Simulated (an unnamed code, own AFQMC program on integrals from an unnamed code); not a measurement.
# GaBr+ (quartet): AFQMC on the coupled-cluster ladder at distance Ga1–Br2 = 2.533 Å, cc-pVDZ, part 2 of 3

unnamed code, Gaussian basis, and an in-house AFQMC program on its integrals; all values are calculated; cc-pVDZ, frozen cores. The steps go on from the part before.

## Step 11: Phaseless AFQMC, single-determinant trial on ROHF

It reads the integrals that the CCSD(T) run on this determinant wrote.

Started as:

```console
$ afqmc ham --method phaseless --trial hf --walkers 140 --populations 1 --least-time 40 --time-step 0.005 --steps-per-block 20 --equilibration-blocks 112 --max-blocks 600 --target-error 0.00108 --factor-cut 1e-05 --start spin_pure --seed 4996 --taylor-order 6
```

The log of the run:

```text
orbitals 26  electrons 6 3  factors 183 of 639
reference energy -4495.22618515 Eh
CCSD correlation -0.12887887 Eh in 14 cycles, weight of the determinant in the CISD state 0.9200
energy of the start -4495.226210 Eh
 block  time / (1/Eh)  mean weight  energy / Eh
     1     0.100  0.9999  -4495.246373
     2     0.200  1.0006  -4495.266903
     3     0.300  1.0006  -4495.280098
     4     0.400  1.0011  -4495.296516
     5     0.500  1.0009  -4495.300766
     6     0.600  1.0016  -4495.307505
     7     0.700  1.0001  -4495.314973
     8     0.800  0.9997  -4495.325947
     9     0.900  1.0006  -4495.324229
    10     1.000  0.9997  -4495.329037
    13     1.300  1.0001  -4495.335610
    25     2.500  0.9996  -4495.367451
    37     3.700  1.0000  -4495.348295
    49     4.900  1.0001  -4495.354402
    61     6.100  0.9996  -4495.354218
    73     7.300  1.0001  -4495.342551
    85     8.500  0.9996  -4495.337712
    97     9.700  1.0011  -4495.361596
   109    10.900  1.0000  -4495.364917
   121    12.100  1.0013  -4495.360753
   133    13.300  1.0015  -4495.350253
   145    14.500  1.0004  -4495.372925
   157    15.700  1.0020  -4495.354132
   169    16.900  1.0011  -4495.361867
   181    18.100  0.9990  -4495.359895
   193    19.300  0.9995  -4495.349204
   205    20.500  0.9999  -4495.345531
   217    21.700  0.9990  -4495.364993
   229    22.900  0.9996  -4495.360864
   241    24.100  1.0009  -4495.355297
   253    25.300  0.9997  -4495.342534
   265    26.500  0.9999  -4495.348125
   277    27.700  1.0011  -4495.364109
   289    28.900  1.0013  -4495.360136
   301    30.100  0.9999  -4495.359399
   313    31.300  1.0015  -4495.353959
   325    32.500  1.0001  -4495.373067
   337    33.700  0.9990  -4495.345288
   349    34.900  1.0016  -4495.360338
   361    36.100  0.9999  -4495.343135
   373    37.300  1.0012  -4495.367850
   385    38.500  1.0003  -4495.354426
   397    39.700  1.0017  -4495.359288
   409    40.900  0.9994  -4495.358960
   421    42.100  1.0011  -4495.353108
   433    43.300  1.0001  -4495.363575
   445    44.500  0.9995  -4495.351325
   457    45.700  0.9996  -4495.356924
   469    46.900  1.0000  -4495.356650
   481    48.100  0.9931  -4495.374840
   493    49.300  1.0012  -4495.339256
   505    50.500  1.0005  -4495.365324
blocks merged  error / Eh  count
     1  0.000449  400
     2  0.000598  200
     4  0.000774  100
     8  0.000964  50
    16  0.001055  25
    32  0.001071  12
energy -4495.355916 +/- 0.001055 Eh
```

Energy -122324.8662 ± 0.0287 eV. Caveats: constraint bias not in the error.

## Step 12: Free-projection AFQMC, CISD trial on ROHF

It reads the integrals that the CCSD(T) run on this determinant wrote.

Started as:

```console
$ afqmc ham --method free --trial cisd --walkers 70 --time-step 0.03 --max-blocks 80 --target-error 0.00036 --factor-cut 1e-05 --seed 8552 --times 0,0.3,0.6,1.2,1.8,2.4,3.6,4.8,6 --taylor-order 8
```

The log of the run:

```text
orbitals 26  electrons 6 3  factors 183 of 639
reference energy -4495.22618515 Eh
CCSD correlation -0.12887887 Eh in 14 cycles, weight of the determinant in the CISD state 0.9200
repeat  energy at the last time / Eh  error
    10  -4495.358695  0.000401
    20  -4495.358768  0.000323
    30  -4495.358866  0.000338
time / (1/Eh)  energy / Eh  error  mean overlap
  0.00  -4495.355102  0.000085  1.0874
  0.30  -4495.356924  0.000149  1.0759
  0.60  -4495.357625  0.000160  1.0753
  1.20  -4495.358085  0.000144  1.0822
  1.80  -4495.358042  0.000180  1.0927
  2.40  -4495.358173  0.000211  1.0946
  3.60  -4495.358064  0.000195  1.1084
  4.80  -4495.357846  0.000235  1.1506
  6.00  -4495.358834  0.000329  1.1336
energy -4495.358834 +/- 0.000329 Eh
```

Energy -122324.9455 ± 0.0089 eV. Caveats: remainder of the start not in the error.

## Step 13: Phaseless AFQMC, CISD trial on ROHF (settings varied)

It reads the integrals that the CCSD(T) run on this determinant wrote.

Started as:

```console
$ afqmc ham --method phaseless --trial cisd --walkers 160 --populations 1 --least-time 40 --time-step 0.04 --steps-per-block 5 --equilibration-blocks 30 --max-blocks 100 --target-error 0.00072 --factor-cut 1e-05 --start determinant --seed 1169 --release-times 0.2,0.4 --release-step 0.02 --release-every 5 --taylor-order 6
```

The log of the run:

```text
orbitals 26  electrons 6 3  factors 183 of 639
reference energy -4495.22618515 Eh
CCSD correlation -0.12887887 Eh in 14 cycles, weight of the determinant in the CISD state 0.9200
energy of the start -4495.355064 Eh
 block  time / (1/Eh)  mean weight  energy / Eh
     1     0.200  1.0027  -4495.354089
     2     0.400  1.0031  -4495.354284
     3     0.600  0.9980  -4495.354887
     4     0.800  1.0060  -4495.355368
     5     1.000  1.0023  -4495.356117
     6     1.200  0.9975  -4495.356700
     7     1.400  1.0005  -4495.356998
     8     1.600  0.9977  -4495.356720
     9     1.800  1.0001  -4495.356866
    10     2.000  0.9959  -4495.357335
    13     2.600  0.9910  -4495.357821
    16     3.200  1.0031  -4495.357251
    19     3.800  0.9948  -4495.357941
    22     4.400  1.0049  -4495.357807
    25     5.000  0.9979  -4495.357018
    28     5.600  0.9926  -4495.357954
    31     6.200  0.9958  -4495.359191
    34     6.800  1.0005  -4495.358051
    37     7.400  1.0060  -4495.357515
    40     8.000  0.9980  -4495.358439
    43     8.600  1.0080  -4495.358687
    46     9.200  1.0000  -4495.358567
    49     9.800  0.9920  -4495.359402
    52    10.400  0.9996  -4495.359156
    55    11.000  1.0004  -4495.358628
    58    11.600  1.0022  -4495.356876
    61    12.200  0.9945  -4495.357627
    64    12.800  1.0005  -4495.357417
    67    13.400  1.0037  -4495.356713
    70    14.000  0.9917  -4495.359691
    73    14.600  0.9967  -4495.361726
    76    15.200  0.9990  -4495.359536
    79    15.800  1.0021  -4495.358104
    82    16.400  1.0008  -4495.359460
    85    17.000  0.9877  -4495.358383
    88    17.600  0.9953  -4495.358787
    91    18.200  1.0001  -4495.357709
    94    18.800  1.0026  -4495.357861
    97    19.400  0.9915  -4495.356952
   100    20.000  1.0080  -4495.358023
   103    20.600  0.9922  -4495.356474
   106    21.200  0.9935  -4495.357267
   109    21.800  0.9949  -4495.357800
   112    22.400  1.0025  -4495.358123
   115    23.000  1.0080  -4495.358168
   118    23.600  0.9995  -4495.357961
   121    24.200  0.9951  -4495.358121
   124    24.800  1.0015  -4495.358860
   127    25.400  0.9982  -4495.357337
   130    26.000  0.9903  -4495.359161
blocks merged  error / Eh  count
     1  0.000107  100
     2  0.000130  50
     4  0.000155  25
     8  0.000186  12
released: time / (1/Eh)  energy / Eh  error  mean overlap
  0.20  -4495.358272  0.000247  1.0058
  0.40  -4495.358285  0.000216  1.0103
energy -4495.358435 +/- 0.000155 Eh
```

Energy -122324.9347 ± 0.0042 eV. The run doesn't count as converged. Caveats: constraint bias not in the error; error not settled. The error still grows with block length (0.0035 to 0.0051 eV), so the bar may be too small.

## Step 14: Phaseless AFQMC, single-determinant trial on ROHF (settings varied)

It reads the integrals that the CCSD(T) run on this determinant wrote.

Started as:

```console
$ afqmc ham --method phaseless --trial hf --walkers 80 --populations 1 --least-time 40 --time-step 0.01 --steps-per-block 25 --equilibration-blocks 40 --max-blocks 240 --target-error 0.00072 --factor-cut 1e-05 --start determinant --seed 1649 --taylor-order 6
```

The log of the run:

```text
orbitals 26  electrons 6 3  factors 183 of 639
reference energy -4495.22618515 Eh
CCSD correlation -0.12887887 Eh in 14 cycles, weight of the determinant in the CISD state 0.9200
energy of the start -4495.226185 Eh
 block  time / (1/Eh)  mean weight  energy / Eh
     1     0.250  1.0023  -4495.276704
     2     0.500  0.9999  -4495.299939
     3     0.750  0.9986  -4495.320015
     4     1.000  1.0019  -4495.316730
     5     1.250  1.0008  -4495.332352
     6     1.500  0.9999  -4495.355220
     7     1.750  1.0005  -4495.346960
     8     2.000  1.0049  -4495.357586
     9     2.250  0.9994  -4495.354303
    10     2.500  1.0037  -4495.371916
    15     3.750  0.9978  -4495.356989
    22     5.500  0.9998  -4495.375792
    29     7.250  0.9977  -4495.341613
    36     9.000  1.0029  -4495.374070
    43    10.750  0.9993  -4495.353982
    50    12.500  0.9971  -4495.349521
    57    14.250  1.0016  -4495.351065
    64    16.000  1.0041  -4495.351728
    71    17.750  1.0004  -4495.377242
    78    19.500  0.9970  -4495.347729
    85    21.250  1.0039  -4495.345370
    92    23.000  0.9988  -4495.376933
    99    24.750  1.0031  -4495.348897
   106    26.500  0.9991  -4495.345508
   113    28.250  1.0033  -4495.341694
   120    30.000  1.0009  -4495.354391
   127    31.750  1.0010  -4495.365916
   134    33.500  0.9973  -4495.335868
   141    35.250  0.9972  -4495.370037
   148    37.000  0.9980  -4495.357461
   155    38.750  1.0025  -4495.368392
   162    40.500  0.9999  -4495.365502
   169    42.250  0.9991  -4495.363247
   176    44.000  1.0008  -4495.379458
   183    45.750  1.0022  -4495.356301
   190    47.500  1.0021  -4495.365460
   197    49.250  1.0016  -4495.353846
   204    51.000  0.9987  -4495.351556
   211    52.750  1.0006  -4495.361878
   218    54.500  1.0031  -4495.348195
   225    56.250  0.9984  -4495.338901
   232    58.000  1.0001  -4495.375522
   239    59.750  0.9992  -4495.351981
   246    61.500  1.0010  -4495.332841
   253    63.250  0.9980  -4495.350553
   260    65.000  1.0013  -4495.372341
   267    66.750  0.9988  -4495.352798
   274    68.500  0.9973  -4495.345608
blocks merged  error / Eh  count
     1  0.000842  240
     2  0.001033  120
     4  0.001301  60
     8  0.001590  30
    16  0.001736  15
energy -4495.357688 +/- 0.001590 Eh
```

Energy -122324.9144 ± 0.0433 eV. Caveats: constraint bias not in the error; error above the target.

## Step 15: CCSD(T) on UHF

in.yaml

```yaml
crystal:
  periodic: [false, false, false]
  atoms:
    - {symbol: Ga, position_ang: [0.000000, 0.000000, 0.000000]}
    - {symbol: Br, position_ang: [0.000000, 0.000000, 2.532600]}
basis:
  gaussian: {orbitals: cc-pVDZ}
total_charge: 1
magnetization: {spin_polarized: true, initial_magnetization: 3}
correlation: {method: ccsd_t, electrons: outside_noble_gas, hamiltonian_folder: ham}
```

Started as:

```console
$ dft run in.yaml --threads 1 --pin off --events-out ev --progress --plain --max-ram 1382MiB
```

The log of the run (excerpt; [...] marks lines left out):

```text
Functional definition: HF
  name "HF"
  cite "Fock, Z. Phys. 61, 126 (1930) doi:10.1007/BF01340294"
  parent pbe
[...]
639 factors; integrals over basis functions are off by at most 6.5e-4 eV
[...]
mean field -122321.47835801 eV, -4495.2314171810 hartree, gradient 1.3e-6 eV, S^2 3.761249; 14 other end points of the search recorded, 0 dependent functions left out
[...]
28 core orbitals not correlated: weight in the atoms' cores, before any rotation towards them, 0.996 or more for the frozen orbitals, at most 0.005 for the correlated occupied ones
reference -122321.47835801 eV, -4495.2314171810 hartree; 6, 3 occupied and 20, 23 virtual orbitals, 639 factors
second order -2.86255151 eV of doubles, -0.00000000 eV of singles
cycle   1  -3.38633511 eV  change   -1.1e-6 eV  update   3.3e-6
perturbative correction -0.06664090 eV, -0.0024490077 hartree
Total energy: -122324.93133402 eV, -4495.3583117087 hartree
```

Run time: 27 s. Hardware: 1 thread of Intel Xeon Platinum 8259CL at 2.50GHz (Skylake/Cascade Lake), shared host.

From the report: ⟨S²⟩ of the determinant 3.761 (pure quartet: 3.75); correlation -3.4530 eV; T1 0.017; largest double amplitude 0.04.

This run also writes the integrals to the folder ham.

## Step 16: CCSDT(Q) on UHF

in.yaml, as its differences from that of step 15:

```diff
@@ -9,2 +9,2 @@
 magnetization: {spin_polarized: true, initial_magnetization: 3}
-correlation: {method: ccsd_t, electrons: outside_noble_gas, hamiltonian_folder: ham}
+correlation: {method: ccsdt_q, electrons: outside_noble_gas}
```

Launched as before.

The log of the run (excerpt; [...] marks lines left out):

```text
Functional definition: HF
  name "HF"
  cite "Fock, Z. Phys. 61, 126 (1930) doi:10.1007/BF01340294"
  parent pbe
[...]
1040 factors; integrals over basis functions are off by at most 1.9e-7 eV
[...]
mean field -122321.47845841 eV, -4495.2314208707 hartree, gradient 1.7e-6 eV, S^2 3.761249; 13 other end points of the search recorded, 0 dependent functions left out
[...]
reference -122321.47845841 eV, -4495.2314208707 hartree; 6, 3 occupied and 20, 23 virtual orbitals, 1040 factors
second order -2.86255006 eV of doubles, -0.00000000 eV of singles
cycle   1  -3.23658483 eV  change   -3.7e-1 eV  update   5.4e-2
[...]
cycle  34  -3.50319759 eV  change   -9.5e-9 eV  update   6.5e-8
perturbative correction -0.02337449 eV, -0.0008589967 hartree
Total energy: -122325.00503049 eV, -4495.3610200041 hartree
```

It took 35 s on 1 thread of Intel Xeon Platinum 8259CL at 2.50GHz (Skylake/Cascade Lake), shared host.

From the report: ⟨S²⟩ of the determinant 3.761 (pure quartet: 3.75); correlation -3.5266 eV; T1 0.019; largest double amplitude 0.50.

## Step 17: Phaseless AFQMC, CISD trial on UHF

It reads the integrals that the CCSD(T) run on this determinant wrote.

Started as:

```console
$ afqmc ham --method phaseless --trial cisd --walkers 70 --populations 1 --least-time 40 --time-step 0.005 --steps-per-block 50 --equilibration-blocks 28 --max-blocks 300 --target-error 0.00036 --factor-cut 1e-05 --start spin_pure --seed 9758 --release-times 0.24,0.51,0.99,1.62,2.4 --release-step 0.03 --release-every 4 --taylor-order 6
```

The log of the run:

```text
orbitals 26  electrons 6 3  factors 186 of 639
reference energy -4495.23141718 Eh
CCSD correlation -0.12444521 Eh in 14 cycles, weight of the determinant in the CISD state 0.9252
energy of the start -4495.355761 Eh
 block  time / (1/Eh)  mean weight  energy / Eh
     1     0.250  0.9995  -4495.354906
     2     0.500  1.0005  -4495.355395
     3     0.750  1.0008  -4495.356990
     4     1.000  1.0006  -4495.357241
     5     1.250  0.9989  -4495.357211
     6     1.500  1.0005  -4495.356952
     7     1.750  1.0001  -4495.358430
     8     2.000  0.9989  -4495.359576
     9     2.250  0.9999  -4495.360875
    10     2.500  1.0005  -4495.360914
    13     3.250  0.9995  -4495.359663
    17     4.250  0.9998  -4495.358325
    21     5.250  1.0005  -4495.357335
    25     6.250  1.0014  -4495.357615
    29     7.250  1.0002  -4495.357876
    33     8.250  0.9996  -4495.359186
    37     9.250  0.9994  -4495.357523
    41    10.250  1.0002  -4495.357181
    45    11.250  1.0004  -4495.358383
    49    12.250  1.0001  -4495.359695
    53    13.250  0.9998  -4495.359944
    57    14.250  0.9999  -4495.358651
    61    15.250  1.0005  -4495.359155
    65    16.250  1.0008  -4495.356705
    69    17.250  0.9991  -4495.360117
    73    18.250  1.0007  -4495.356891
    77    19.250  1.0011  -4495.359411
    81    20.250  1.0001  -4495.358366
    85    21.250  1.0011  -4495.358321
    89    22.250  0.9999  -4495.357920
    93    23.250  0.9991  -4495.358704
    97    24.250  1.0010  -4495.357935
   101    25.250  0.9993  -4495.360709
   105    26.250  0.9997  -4495.361861
   109    27.250  0.9969  -4495.358672
   113    28.250  1.0005  -4495.359832
   117    29.250  0.9999  -4495.361456
   121    30.250  1.0015  -4495.357662
   125    31.250  0.9986  -4495.358297
   129    32.250  1.0008  -4495.360195
   133    33.250  0.9996  -4495.358314
   137    34.250  1.0007  -4495.357464
   141    35.250  0.9996  -4495.358019
   145    36.250  1.0004  -4495.359799
   149    37.250  0.9997  -4495.359215
   153    38.250  0.9989  -4495.357706
   157    39.250  0.9975  -4495.361053
   161    40.250  1.0005  -4495.358856
   165    41.250  0.9984  -4495.361358
   169    42.250  0.9991  -4495.357736
   173    43.250  1.0005  -4495.359513
   177    44.250  1.0008  -4495.357380
   181    45.250  1.0004  -4495.357503
   185    46.250  1.0010  -4495.359081
blocks merged  error / Eh  count
     1  0.000116  160
     2  0.000143  80
     4  0.000153  40
     8  0.000174  20
    16  0.000188  10
released: time / (1/Eh)  energy / Eh  error  mean overlap
  0.24  -4495.358708  0.000228  0.9949
  0.51  -4495.358962  0.000204  0.9892
  0.99  -4495.359327  0.000228  0.9842
  1.62  -4495.359663  0.000270  0.9804
  2.40  -4495.358838  0.000278  0.9814
energy -4495.358827 +/- 0.000174 Eh
```

Energy -122324.9454 ± 0.0047 eV. Caveats: constraint bias not in the error.

[end of part 2 of 3]
